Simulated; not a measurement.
# SnSe: energy over the lattice constants a and c

Aim: map the energy of SnSe (P4/nmm, No. 129; 4 atoms in the cell) over two coordinates, and find its wells, ridges and stiffness.

Computed with an electronic-structure code (DFT PBE+D3(BJ), scalar-relativistic, plane waves, PAW, unless a step's input says otherwise).

17 further runs of the same task are left out: 17 set aside as unsound or not needed.

## Step 1: The structure to begin with

The structure is tetragonal, space group P4/nmm (No. 129). The conventional cell has a = 4.285 Å, b = 4.285 Å, c = 10.991 Å, α = 90.00°, β = 90.00°, γ = 90.00°. Sn (site symmetry 4mm) has 5 Se at 2.68 to 3.03 Å as nearest neighbours. Se (site symmetry 4mm) has 5 Sn at 2.68 to 3.03 Å as nearest neighbours.

Structure file:

```cif
data_structure
_symmetry_space_group_name_H-M 'P4/nmm:1'
_symmetry_Int_Tables_number 129
_cell_length_a 4.2853
_cell_length_b 4.2853
_cell_length_c 10.9907
_cell_angle_alpha 90.000
_cell_angle_beta 90.000
_cell_angle_gamma 90.000
_cell_volume 201.83
loop_
_atom_site_label
_atom_site_type_symbol
_atom_site_symmetry_multiplicity
_atom_site_Wyckoff_symbol
_atom_site_fract_x
_atom_site_fract_y
_atom_site_fract_z
_atom_site_occupancy
Sn1 Sn 2 c 0.50000 0.00000 0.37223 1
Se1 Se 2 c 0.50000 0.00000 0.61604 1
```

The structure comes from the Materials Project (structure only).

## Step 2: Quick check of gap, pressure and forces

File input.yaml:

```yaml
crystal:
  lattice:
    - [4.2853274191, 0.0, 0.0]
    - [0.0, 4.2853274191, 0.0]
    - [0.0, 0.0, 10.99069213]
  atoms:
    - { symbol: Sn, position: [0.5, 0.0, 0.37222911] }
    - { symbol: Sn, position: [0.0, 0.5, 0.62777089] }
    - { symbol: Se, position: [0.5, 0.0, 0.61603949] }
    - { symbol: Se, position: [0.0, 0.5, 0.38396051] }
basis:
  ecutwfc: 420
kpoints:
  mp_grid: { grid: [4, 4, 2] }
hamiltonian:
  xc: pbe
  dispersion: d3bj
scf:
  occupations: { method: gaussian, width: 0.1 }
output:
  forces: true
  stress: true
  eigenvalues: true
```

Started as:

```
$ dft run input.yaml --threads 1 --pin off --max-ram 2048MiB --backend cpu --events-out ev --progress --plain --runs-dir out
```

Standard output (excerpt; [...] marks lines left out):

```text
Warning: RAYON_NUM_THREADS=1 ignored (pool sized by the plan → 1); use --threads N
[...]
Pseudopotentials: kind: paw
Pseudopotential: Sn, paw, valence charge 14, recommended cutoff 420 eV (normal), Sn.paw
Pseudopotential: Se, paw, valence charge 16, recommended cutoff 420 eV (normal), Se.paw
Functional definition: PBE
[...]
Crystal: 4 atoms, lattice volume = 201.833 Å³
Basis set: ecut = 420 eV, 3933 PW (Γ), exchange–correlation on 60×60×150 points (8 copies of the dense FFT grid, shifted against one another)
Bands: 36, of which v1, the nominal top of the filled ones, is band 30 counted from 1 (29 counted from 0)
Symmetry: 16 space group operations
Space group: P4/nmm (ITA 129), of the structure as read, at distance tolerance 5.9e-5 Å
[...]
SCF iter   8: F=-22989.141544 eV  HF=-22989.141544 eV  |F-HF|=4.08e-9  |Δ(HF+E_count)|=   7.01e-8  Δρ=1.26e-6  dr2=2.72e-9  ethr=1.67e-10  ⟨swp⟩=5.2  Hψ=1644  notcnv=0
[...]
SCF converged after 8 iterations
Free energy (F): -22989.141544 eV
[...]
E sigma→0 (E₀):  -22989.141544 eV
Fermi energy:    3.218802 eV
[...]
--- Forces (eV/Å), atoms counted from 1 ---
  atom   1  Sn     0.00000000     0.00000000    -0.05472264
  atom   2  Sn     0.00000000     0.00000000     0.05472264
  atom   3  Se    -0.00000000     0.00000000     0.10602843
  atom   4  Se    -0.00000000     0.00000000    -0.10602843
[...]
--- Stress (GPa, compression-positive) ---
       -0.207284       0.000000       0.000000
        0.000000      -0.207284       0.000000
        0.000000       0.000000       0.233440
  P = ⅓ Tr σ = -0.0604 GPa (-0.604 kbar)
--- Band table (eV; the first three rows and the last of 12) ---
[...]
```

Run time: 5.6 s. Hardware: 1 thread of Arm Neoverse V1, shared host; peak memory 0.43 GiB.

The probe gives pressure -0.1 GPa, largest force 0.11 eV/Å, gap on this mesh 1.62 eV. The gap decides the next run's mesh: 6×6×4 points and a smearing of 0.02 eV.

(Continued in part 2 of 4.)
